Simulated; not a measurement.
# NdAu: what a guessed cell relaxes into

The task: take a trial cell of NdAu to zero force and stress.

Program: an electronic-structure code. Level of theory: DFT PBE, scalar-relativistic, plane waves, PAW; 4f electrons in the core of a trivalent norm-conserving potential. These are calculated values, not measurements.

### 1 The starting structure

Symmetry: P4/mmm, No. 123, tetragonal system. The conventional cell has a = 3.272 Å, b = 3.272 Å, c = 3.979 Å, α = 90.00°, β = 90.00°, γ = 90.00°. Nd (site symmetry 4/mmm) has 8 Au at 3.05 Å and 4 Nd at 3.27 Å in its first shell of neighbours. Au (site symmetry 4/mmm) has 8 Nd at 3.05 Å and 4 Au at 3.27 Å in its first shell of neighbours.

Coordinates:

```cif
data_structure
_symmetry_space_group_name_H-M 'P4/mmm'
_symmetry_Int_Tables_number 123
_cell_length_a 3.2722
_cell_length_b 3.2722
_cell_length_c 3.9792
_cell_angle_alpha 90.000
_cell_angle_beta 90.000
_cell_angle_gamma 90.000
_cell_volume 42.61
loop_
_atom_site_label
_atom_site_type_symbol
_atom_site_symmetry_multiplicity
_atom_site_Wyckoff_symbol
_atom_site_fract_x
_atom_site_fract_y
_atom_site_fract_z
_atom_site_occupancy
Nd1 Nd 1 a 0.00000 0.00000 0.00000 1
Au1 Au 1 d 0.50000 0.50000 0.50000 1
```

The cell is invented: species swapped into a database cell of CdPd (P4/mmm, No. 123), with Nd on the Cd sites and Au on the Pd sites. Its size is a rough estimate.

### 2 Probe: one point on a coarse mesh

The input, input.yaml:

```yaml
crystal:
  lattice:
    - [3.27223173, 0.0, 0.0]
    - [0.0, 3.27223173, 0.0]
    - [0.0, 0.0, 3.97923209]
  atoms:
    - { symbol: Nd, position: [0.0, 0.0, 0.0] }
    - { symbol: Au, position: [0.5, 0.5, 0.5] }
basis:
  ecutwfc: 660
kpoints:
  mp_grid: { grid: [6, 6, 4] }
hamiltonian:
  xc: pbe
  pseudopotentials:
    kind: paw
    paw: { Nd: "pseudopotentials/pbe/nc/lanthanide_3plus/Nd.nc.paw" }
scf:
  occupations: { method: gaussian, width: 0.1 }
  lower_state_search: "off"
output:
  forces: true
  stress: true
  eigenvalues: true
```

Launch:

```
$ dft run input.yaml --threads 1 --pin off --max-ram 2560MiB --backend cpu --events-out ev --progress --plain --runs-dir out
```

The log of the run (excerpt; [...] marks lines left out):

```text
Warning: RAYON_NUM_THREADS=1 ignored (pool sized by the plan → 1); use --threads N
Nd: read from a norm-conserving record beside PAW files; such a site has no one-centre terms, and under a hybrid no exact exchange with its core (scaled_semilocal), whatever hamiltonian.pseudopotentials.frozen_core_exchange says
[...]
Pseudopotentials: kind: paw
Pseudopotential: Nd, nc, valence charge 11, recommended cutoff 653.07327 eV (normal), <dir>
Pseudopotential: Au, paw, valence charge 19, recommended cutoff 420 eV (normal), Au.paw
Functional definition: PBE
[...]
Crystal: 2 atoms, lattice volume = 42.608 Å³
Basis set: ecut = 660 eV, 1633 PW (Γ), exchange–correlation on 60×60×72 points (8 copies of the dense FFT grid, shifted against one another)
[...]
SCF converged after 9 iterations
Free energy (F): -14190.361624 eV
[...]
E sigma→0 (E₀):  -14190.354886 eV
Entropy (-TS):   -0.013475 eV (-6.738 meV/atom)
Fermi energy:    17.808825 eV
[...]
--- Forces (eV/Å), atoms counted from 1 ---
  atom   1  Nd     0.00000000     0.00000000     0.00000000
  atom   2  Au    -0.00000000    -0.00000000     0.00000000
[...]
--- Stress (GPa, compression-positive) ---
       17.823152       0.000000       0.000000
        0.000000      17.823152       0.000000
        0.000000       0.000000      17.304994
  P = ⅓ Tr σ = 17.6504 GPa (176.504 kbar)
--- Band table (eV; the first three rows and the last of 30) ---
  k-point 0: bands = ["-88.4675", "-39.9087", "-39.8660", "-39.8660", "-20.0837", "-1.2002", "-0.5697", "-0.5697", "10.3131", "11.6364", "11.6634", "13.0205", "13.0205", "13.5687", "17.7879", "18.7538", "22.3815", "23.4270", "23.4270"]
[...]
```

Run time: 2.5 s. Hardware: 1 thread of Arm Neoverse V2, shared host; peak memory 0.31 GiB.

The probe gives pressure 17.7 GPa, largest force 0.00 eV/Å, gap on this mesh none (metal). A cheap, loose relaxation comes first.

### 3 Coarse relaxation

input.yaml: that of step 2 with these lines changed.

```diff
@@ -24 +24,6 @@
   eigenvalues: true
+relax:
+  adjacent_minimum: "off"
+  f_tol: 0.04
+  max_steps: 70
+  cell: { stress_tol: 0.4 }
```

Launch:

```
$ dft run input.yaml --threads 1 --pin off --max-ram 2560MiB --backend cpu --events-out ev --progress --plain --runs-dir out
```

The log of the run:

```text
Warning: RAYON_NUM_THREADS=1 ignored (pool sized by the plan → 1); use --threads N
Nd: read from a norm-conserving record beside PAW files; such a site has no one-centre terms, and under a hybrid no exact exchange with its core (scaled_semilocal), whatever hamiltonian.pseudopotentials.frozen_core_exchange says
Engine: dft, aarch64-unknown-linux-gnu
[... 4 set-up lines as earlier in the session ...]
  parameter kappa = 0.804
  parameter beta = 0.06672455060314922
  exchange = pbe_x(kappa = kappa, mu = beta*pi^2/3)
  correlation = pbe_c(beta = beta)
Crystal: 2 atoms, lattice volume = 42.608 Å³
Basis set: ecut = 660 eV, 1633 PW (Γ), exchange–correlation on 60×60×72 points (8 copies of the dense FFT grid, shifted against one another)
Bands: 19, of which v1, the nominal top of the filled ones, is band 15 counted from 1 (14 counted from 0)
Symmetry: 16 space group operations
Space group: P4/mmm (ITA 123), of the structure as read, at distance tolerance 3.5e-5 Å
k-points: 30 of 144
Non-local potential: Nd, projectors of the file, l = 0: 2, l = 1: 2, l = 2: 2, l = 3: 1
Non-local potential: Au, projectors of the file, l = 0: 3, l = 1: 2, l = 2: 2, l = 3: 1
PAW form: soft (Blöchl's): semilocal exchange-correlation on the pseudo side does not see the compensation charge
PAW one-centre angular grid: Au, 590 points (default); XC on 64 Gauss nodes
Initial density: superposition of atomic densities (chi_scale 0.1, normalization cell, long waves kept (reshape's long-wave potential 0.00 eV rms))
Initial wavefunctions: pseudopotential atomic-orbital guess
Functional: x = pbe(κ = 0.804, μ = 0.2195149727645171), c = pbe(β = 0.06672455060314922)
SCF iter   1: F=—  HF=-14200.700146 eV  |F-HF|=—  |Δ(HF+E_count)|=         —  Δρ=3.07e-1  dr2=8.08e1  ethr=3.10e-3  ⟨swp⟩=4.3  Hψ=2294  notcnv=0
preconditioner: auto → none  [insulator: Δε(μ)=0.122 eV  Ē_g=10.530 eV  σ=0.100 eV  W_gap=0.59  n_scr=14 (ndim 8)  ℏωp=25.4 eV  f_vac=0.000  D(μ)=2.01/eV (n_scr^D=18)  ε∞_Penn≈6.8]
SCF iter   2: F=—  HF=-14191.281759 eV  |F-HF|=—  |Δ(HF+E_count)|=    9.42e0  Δρ=8.28e-2  dr2=3.82e0  ethr=3.10e-3  ⟨swp⟩=3.5  Hψ=1480  notcnv=0  defer=6
SCF iter   3: F=—  HF=-14190.491824 eV  |F-HF|=—  |Δ(HF+E_count)|=   7.90e-1  Δρ=2.80e-2  dr2=5.53e-1  ethr=3.10e-3  ⟨swp⟩=2.4  Hψ=1193  notcnv=0  defer=4
SCF iter   4: F=—  HF=-14190.385084 eV  |F-HF|=—  |Δ(HF+E_count)|=   1.07e-1  Δρ=1.16e-2  dr2=1.06e-1  ethr=1.84e-3  ⟨swp⟩=1.7  Hψ=768  notcnv=0  defer=4
SCF iter   5: F=—  HF=-14190.362623 eV  |F-HF|=—  |Δ(HF+E_count)|=   2.25e-2  Δρ=2.48e-3  dr2=5.74e-3  ethr=3.53e-4  ⟨swp⟩=1.8  Hψ=799  notcnv=0  defer=4
SCF iter   6: F=—  HF=-14190.361749 eV  |F-HF|=—  |Δ(HF+E_count)|=   8.74e-4  Δρ=7.75e-4  dr2=4.67e-4  ethr=1.91e-5  ⟨swp⟩=1.8  Hψ=793  notcnv=0  defer=4
SCF iter   7: F=—  HF=-14190.361651 eV  |F-HF|=—  |Δ(HF+E_count)|=   9.87e-5  Δρ=1.16e-4  dr2=4.06e-6  ethr=1.56e-6  ⟨swp⟩=2.0  Hψ=834  notcnv=0  defer=4
SCF iter   8: F=—  HF=-14190.361624 eV  |F-HF|=—  |Δ(HF+E_count)|=   2.64e-5  Δρ=4.07e-5  dr2=9.55e-7  ethr=1.35e-8  ⟨swp⟩=2.1  Hψ=903  notcnv=0  defer=4
SCF iter   9: F=-14190.361624 eV  HF=-14190.361624 eV  |F-HF|=3.06e-8  |Δ(HF+E_count)|=   1.82e-7  Δρ=5.91e-6  dr2=3.49e-8  ethr=3.33e-10  ⟨swp⟩=5.3  Hψ=2910  notcnv=0
SCF 1 converged in 9 iterations: F = -14190.361624 eV  dr2 = 3.49e-8
relax step   1: F+E_penalty+E_count = -14190.36162404 eV  Δ(F+E_penalty+E_count) = +0.000e0 eV  max|allowed force component| = 9.466e-30 eV/Å  Δτ_max = 0.0000 Å  P = +17.650 GPa  Ω = 42.608 Å³  (9 SCF iters, dr2 threshold 1.00e-7 eV, accepted)
Crystal: 2 atoms, lattice volume = 49.095 Å³
Basis set: ecut = 660 eV, 1889 PW (Γ), exchange–correlation on 60×60×72 points (8 copies of the dense FFT grid, shifted against one another)
Initial density: handed on by an earlier stage of this run
Initial wavefunctions: those handed on with the density
iter 1 solved again at ethr=2.72e-3 eV; its pass at ethr=3.10e-3 eV (dr2=8.15e-1 eV) is discarded
SCF iter   1: F=—  HF=-14190.935185 eV  |F-HF|=—  |Δ(HF+E_count)|=         —  Δρ=2.58e-2  dr2=8.23e-1  ethr=2.72e-3  ⟨swp⟩=1.0  Hψ=3538  notcnv=0
preconditioner: auto → Kerker (q_TF=auto, 2.513 Å⁻¹)  [metal: Δε(μ)=0.063 eV  Ē_g=11.292 eV  σ=0.100 eV  W_gap=0.34  n_scr=14 (ndim 8)  ℏωp=23.7 eV  f_vac=0.000  D(μ)=2.12/eV (n_scr^D=18)]
SCF iter   2: F=—  HF=-14190.762981 eV  |F-HF|=—  |Δ(HF+E_count)|=   1.72e-1  Δρ=1.10e-2  dr2=1.50e-1  ethr=2.72e-3  ⟨swp⟩=2.4  Hψ=821  notcnv=0
SCF iter   3: F=—  HF=-14190.727030 eV  |F-HF|=—  |Δ(HF+E_count)|=   3.60e-2  Δρ=3.97e-3  dr2=1.26e-2  ethr=4.98e-4  ⟨swp⟩=1.4  Hψ=823  notcnv=0  defer=1
SCF iter   4: F=—  HF=-14190.723978 eV  |F-HF|=—  |Δ(HF+E_count)|=   3.05e-3  Δρ=7.75e-4  dr2=3.89e-4  ethr=4.19e-5  ⟨swp⟩=2.0  Hψ=994  notcnv=0  defer=1
SCF iter   5: F=—  HF=-14190.723895 eV  |F-HF|=—  |Δ(HF+E_count)|=   8.23e-5  Δρ=1.96e-4  dr2=2.09e-5  ethr=1.30e-6  ⟨swp⟩=2.1  Hψ=743  notcnv=0  defer=1
SCF iter   6: F=—  HF=-14190.723899 eV  |F-HF|=—  |Δ(HF+E_count)|=   3.53e-6  Δρ=5.67e-5  dr2=1.87e-6  ethr=6.96e-8  ⟨swp⟩=2.5  Hψ=879  notcnv=0  defer=1
SCF iter   7: F=-14190.723899 eV  HF=-14190.723899 eV  |F-HF|=2.16e-8  |Δ(HF+E_count)|=   1.95e-7  Δρ=1.28e-5  dr2=8.20e-8  ethr=6.67e-10  ⟨swp⟩=7.1  Hψ=2740  notcnv=0
SCF 2 converged in 7 iterations: F = -14190.723899 eV  dr2 = 8.20e-8
relax step   2: F+E_penalty+E_count = -14190.72389861 eV  Δ(F+E_penalty+E_count) = -3.623e-1 eV  max|allowed force component| = 3.155e-30 eV/Å  Δτ_max = 0.0000 Å  P = +2.076 GPa  Ω = 49.095 Å³  energy of the carried Pulay correction = -1.823e-4 eV  (7 SCF iters, dr2 threshold 2.00e-7 eV, accepted)
Crystal: 2 atoms, lattice volume = 50.302 Å³
Basis set: ecut = 660 eV, 1977 PW (Γ), exchange–correlation on 60×60×72 points (8 copies of the dense FFT grid, shifted against one another)
iter 1 solved again at ethr=2.03e-4 eV; its pass at ethr=3.10e-3 eV (dr2=6.09e-2 eV) is discarded
SCF iter   1: F=—  HF=-14190.767481 eV  |F-HF|=—  |Δ(HF+E_count)|=         —  Δρ=6.71e-3  dr2=6.12e-2  ethr=2.03e-4  ⟨swp⟩=1.9  Hψ=3403  notcnv=0
preconditioner: auto → Kerker (q_TF=auto, 2.503 Å⁻¹)  [metal: Δε(μ)=0.010 eV  Ē_g=10.895 eV  σ=0.100 eV  W_gap=0.06  n_scr=14 (ndim 8)  ℏωp=23.4 eV  f_vac=0.000  D(μ)=3.33/eV (n_scr^D=28)]
SCF iter   2: F=—  HF=-14190.755776 eV  |F-HF|=—  |Δ(HF+E_count)|=   1.17e-2  Δρ=3.19e-3  dr2=1.46e-2  ethr=2.03e-4  ⟨swp⟩=1.0  Hψ=571  notcnv=0
SCF iter   3: F=—  HF=-14190.752841 eV  |F-HF|=—  |Δ(HF+E_count)|=   2.94e-3  Δρ=1.01e-3  dr2=6.87e-4  ethr=4.88e-5  ⟨swp⟩=2.0  Hψ=744  notcnv=0
SCF iter   4: F=—  HF=-14190.752722 eV  |F-HF|=—  |Δ(HF+E_count)|=   1.19e-4  Δρ=4.71e-4  dr2=1.84e-4  ethr=2.29e-6  ⟨swp⟩=2.2  Hψ=1051  notcnv=0
SCF iter   5: F=—  HF=-14190.752708 eV  |F-HF|=—  |Δ(HF+E_count)|=   1.35e-5  Δρ=1.47e-4  dr2=1.52e-5  ethr=6.14e-7  ⟨swp⟩=2.0  Hψ=787  notcnv=0
SCF iter   6: F=—  HF=-14190.752705 eV  |F-HF|=—  |Δ(HF+E_count)|=   3.09e-6  Δρ=1.78e-5  dr2=2.25e-7  ethr=5.06e-8  ⟨swp⟩=2.1  Hψ=814  notcnv=0
SCF iter   7: F=-14190.752705 eV  HF=-14190.752705 eV  |F-HF|=4.36e-8  |Δ(HF+E_count)|=   3.04e-8  Δρ=8.45e-6  dr2=5.15e-8  ethr=6.67e-10  ⟨swp⟩=5.4  Hψ=2183  notcnv=0
SCF 3 converged in 7 iterations: F = -14190.752705 eV  dr2 = 5.15e-8
relax step   3: F+E_penalty+E_count = -14190.75270504 eV  Δ(F+E_penalty+E_count) = -2.881e-2 eV  max|allowed force component| = 4.048e-29 eV/Å  Δτ_max = 0.0000 Å  P = +0.743 GPa  Ω = 50.302 Å³  energy of the carried Pulay correction = -2.146e-4 eV  (7 SCF iters, dr2 threshold 2.00e-7 eV, accepted)
[... 12 lines left out ...]
relax step   4: F+E_penalty+E_count = -14190.82646557 eV  Δ(F+E_penalty+E_count) = -7.376e-2 eV  max|allowed force component| = 5.719e-30 eV/Å  Δτ_max = 0.0000 Å  P = -0.601 GPa  Ω = 51.599 Å³  energy of the carried Pulay correction = -2.497e-4 eV  (7 SCF iters, dr2 threshold 2.00e-7 eV, accepted)
[... 11 lines left out ...]
relax step   5: F+E_penalty+E_count = -14190.88599763 eV  Δ(F+E_penalty+E_count) = -5.953e-2 eV  max|allowed force component| = 6.508e-30 eV/Å  Δτ_max = 0.0000 Å  P = -1.143 GPa  Ω = 51.776 Å³  energy of the carried Pulay correction = -2.564e-4 eV  (6 SCF iters, dr2 threshold 2.00e-7 eV, accepted)
[... 11 lines left out ...]
relax step   6: F+E_penalty+E_count = -14190.88453732 eV  Δ(F+E_penalty+E_count) = +1.460e-3 eV  max|allowed force component| = 1.972e-31 eV/Å  Δτ_max = 0.0000 Å  P = -0.004 GPa  Ω = 50.835 Å³  energy of the carried Pulay correction = -2.348e-4 eV  (6 SCF iters, dr2 threshold 2.00e-7 eV, rejected (line search))
[... 14 lines left out ...]
relax step   7: F+E_penalty+E_count = -14190.89406445 eV  Δ(F+E_penalty+E_count) = -8.067e-3 eV  max|allowed force component| = 4.171e-29 eV/Å  Δτ_max = 0.0000 Å  P = +1.225 GPa  Ω = 50.190 Å³  energy of the carried Pulay correction = -2.171e-4 eV  (8 SCF iters, accepted)
[... 11 lines left out ...]
relax step   8: F+E_penalty+E_count = -14190.89750904 eV  Δ(F+E_penalty+E_count) = -3.445e-3 eV  max|allowed force component| = 0.000e0 eV/Å  Δτ_max = 0.0000 Å  P = +0.002 GPa  Ω = 50.928 Å³  energy of the carried Pulay correction = -2.361e-4 eV  (6 SCF iters, dr2 threshold 2.00e-7 eV, accepted)
Basis set: ecut = 660 eV, 1935 PW (Γ), exchange–correlation on 64×64×64 points (8 copies of the dense FFT grid, shifted against one another)
Initial wavefunctions: pseudopotential atomic-orbital guess (no wavefunctions were taken with the density)
iter 1 solved again at ethr=1.23e-7 eV; its pass at ethr=3.10e-3 eV (dr2=3.70e-5 eV) is discarded
SCF iter   1: F=—  HF=-14190.896742 eV  |F-HF|=—  |Δ(HF+E_count)|=         —  Δρ=1.56e-3  dr2=2.95e-5  ethr=1.23e-7  ⟨swp⟩=4.0  Hψ=4090  notcnv=0
preconditioner: auto → Kerker (q_TF=auto, 2.498 Å⁻¹)  [metal: Δε(μ)=0.063 eV  Ē_g=10.773 eV  σ=0.100 eV  W_gap=0.34  n_scr=18 (ndim 8)  ℏωp=23.3 eV  f_vac=0.000  D(μ)=1.82/eV (n_scr^D=18)]
SCF iter   2: F=—  HF=-14190.902515 eV  |F-HF|=—  |Δ(HF+E_count)|=   5.77e-3  Δρ=7.92e-4  dr2=7.67e-6  ethr=9.84e-8  ⟨swp⟩=2.1  Hψ=843  notcnv=0
SCF iter   3: F=—  HF=-14190.904379 eV  |F-HF|=—  |Δ(HF+E_count)|=   1.86e-3  Δρ=5.32e-5  dr2=3.74e-7  ethr=2.56e-8  ⟨swp⟩=2.1  Hψ=872  notcnv=0
SCF iter   4: F=—  HF=-14190.904366 eV  |F-HF|=—  |Δ(HF+E_count)|=   1.35e-5  Δρ=6.96e-6  dr2=8.81e-9  ethr=1.25e-9  ⟨swp⟩=2.8  Hψ=1134  notcnv=0
SCF iter   5: F=-14190.904366 eV  HF=-14190.904366 eV  |F-HF|=2.75e-9  |Δ(HF+E_count)|=   1.57e-8  Δρ=1.84e-6  dr2=1.19e-9  ethr=4.27e-12  ⟨swp⟩=5.4  Hψ=2326  notcnv=0
SCF 9 converged in 5 iterations: F = -14190.904366 eV  dr2 = 1.19e-9
relax step   9: F+E_penalty+E_count = -14190.90436568 eV  Δ(F+E_penalty+E_count) = -6.857e-3 eV  max|allowed force component| = 6.311e-30 eV/Å  Δτ_max = 0.0000 Å  P = +0.250 GPa  Ω = 50.928 Å³  stress off target by 3.64e-1 GPa  SCF on the basis re-selected at this cell (its energy is not comparable with the rows above)  (5 SCF iters)
basis re-selected at this cell: Δ(F+E_penalty+E_count) = -6.857e-3 eV, ΔP = +0.248 GPa vs the last step (what re-selecting the basis moved, of the pressure what is left beyond the Pulay correction that the steps carried, after the strain that the cell walked since its last selection, with what the two solves' SCF thresholds leave and, on support functions, any second-order correction that the steps lacked; it is no measure of the basis error at this ecutwfc). The dense FFT grid was sized anew with the basis: this SCF ran on 32×32×32 points, the steps before it on 30×30×36, so part of this shift can come from that change (see relax.cell in the input reference). This SCF's stress stands 3.64e-1 GPa from its target on what of the cell is left free (relax.cell.stress_tol is 4.00e-1 GPa) and its largest allowed force component is 6.31e-30 eV/Å (relax.f_tol is 4.00e-2 eV/Å): within both
SCF converged after 5 iterations
Free energy (F): -14190.904366 eV
Harris-Foulkes:  -14190.904366 eV  (|F-HF|=2.75e-9)
Internal energy: -14190.895268 eV  (E = F + TS)
E sigma→0 (E₀):  -14190.899817 eV
Entropy (-TS):   -0.009097 eV (-4.549 meV/atom)
Fermi energy:    14.487736 eV
--- Per-component energies (eV) ---
  E_band       = -367.500069
  E_kinetic    = 844.741317
  E_local      = -2807.127452  (includes V_loc(G=0)·N_el)
  E_nonlocal   = 123.552382
  E_hartree    = 1144.011507
  E_xc         = -483.351963
  E_vxc        = -456.081876  (∫ρ·V_xc dr)
  E_paw        = -9705.565881  (= ΣΔE_a)
  E_vpaw       = -360.608652  (= ΣTr[D̂ρ^β])
  E_aug_tail   = 0.000082  (compensation charges beyond the density's cutoff)
  E_ewald      = -3307.155260
  E_smearing   = -0.009097  (= −TS)
  E_closure    = -0.000000  (closes the sum)
  Σ components = -14190.904366   (vs F -14190.904366, Δ=0.00e0)
--- Forces (eV/Å), atoms counted from 1 ---
  atom   1  Nd     0.00000000     0.00000000     0.00000000
  atom   2  Au     0.00000000     0.00000000     0.00000000
  max |Σ_I F_I| component: 1.26e-29 eV/Å
--- Stress (GPa, compression-positive) ---
        0.363729       0.000000       0.000000
        0.000000       0.363729       0.000000
        0.000000       0.000000       0.023536
  P = ⅓ Tr σ = 0.2503 GPa (2.503 kbar)
--- Band table (eV; the first three rows and the last of 30) ---
  k-point 0: bands = ["-91.3292", "-42.7382", "-42.7324", "-42.7324", "-23.8431", "-4.7343", "-4.7343", "-4.6566", "7.7860", "9.2423", "9.2437", "10.2143", "10.3224", "10.3224", "14.9659", "15.2245", "18.9790", "19.1361", "19.1361"]
  k-point 1: bands = ["-91.3291", "-42.7413", "-42.7321", "-42.7321", "-23.8169", "-5.0210", "-4.7076", "-4.7076", "8.8068", "9.4686", "9.7603", "10.2529", "10.2529", "10.3089", "14.8497", "14.9711", "16.6521", "16.6521", "18.7057"]
  k-point 2: bands = ["-91.3291", "-42.7444", "-42.7319", "-42.7319", "-23.7905", "-5.3568", "-4.6806", "-4.6806", "9.7280", "9.8492", "10.1968", "10.1968", "10.4079", "11.8284", "11.9842", "14.4334", "15.5194", "15.5194", "18.4342"]
  k-point 29: bands = ["-91.3290", "-42.7439", "-42.7350", "-42.7350", "-23.7319", "-5.2150", "-5.0765", "-5.0765", "9.9964", "9.9964", "10.0619", "10.8749", "10.9561", "12.6278", "12.6278", "12.7688", "14.1220", "20.0979", "20.4257"]
--- Relaxed structure (8 steps of the walk, 7 accepted, 1 SCFs on fresh bases) ---
  F+E_penalty+E_count = -14190.90436568 eV   max|allowed force component| = 6.311e-30 eV/Å   (the final SCF, on the basis selected at the relaxed cell)
  cell:  # Å, volume = 50.9282 Å³
    - [3.7579763243429465, 3.338057457147056e-33, 0.0]
    - [2.6163153042503952e-33, 3.7579763243429465, 0.0]
    - [0.0, 0.0, 3.6062036120389886]
  atoms:
    - { symbol: Nd, position: [-3.0577931943100226e-35, -1.1495463136503844e-37, 0.0] }
    - { symbol: Au, position: [0.5, 0.5, 0.5] }
```

Run time: 22 s. Hardware: 1 thread of Arm Neoverse V2, shared host; peak memory 0.34 GiB.

Relaxation path:

| step | energy from step 1 (eV/cell) | largest force component (eV/Å) | pressure (GPa) | volume (Å³) |
| --- | --- | --- | --- | --- |
| 1 | 0.0000 | 0.0000 | 17.65 | 42.61 |
| 2 | -0.3623 | 0.0000 | 2.08 | 49.09 |
| 3 | -0.3911 | 0.0000 | 0.74 | 50.30 |
| 4 | -0.4648 | 0.0000 | -0.60 | 51.60 |
| 5 | -0.5244 | 0.0000 | -1.14 | 51.78 |
| 6 | -0.5229 | 0.0000 | 0.00 | 50.83 |
| 7 | -0.5324 | 0.0000 | 1.22 | 50.19 |
| 8 | -0.5359 | 0.0000 | 0.00 | 50.93 |
| 9 | -0.5427 | 0.0000 | 0.25 | 50.93 |

Step 1 is the start. Step 9 repeats the geometry before it on a plane-wave basis chosen anew for that cell, so its energy need not be comparable with the rows above. Step 6 was tried and not accepted.

|  | before | after | change |
| --- | --- | --- | --- |
| a (Å) | 3.272 | 3.758 | +14.8 % |
| b (Å) | 3.272 | 3.758 | +14.8 % |
| c (Å) | 3.979 | 3.606 | -9.4 % |
| volume (Å³/atom) | 21.30 | 25.46 | +19.5 % |
| shortest distance (Å) | 3.052 | 3.211 | +5.2 % |
| space group (0.01 Å) | P4/mmm | P4/mmm | same |

The run keeps the 16 symmetry operations of the start, so it could not have lowered the symmetry.

[end of part 1 of 3]
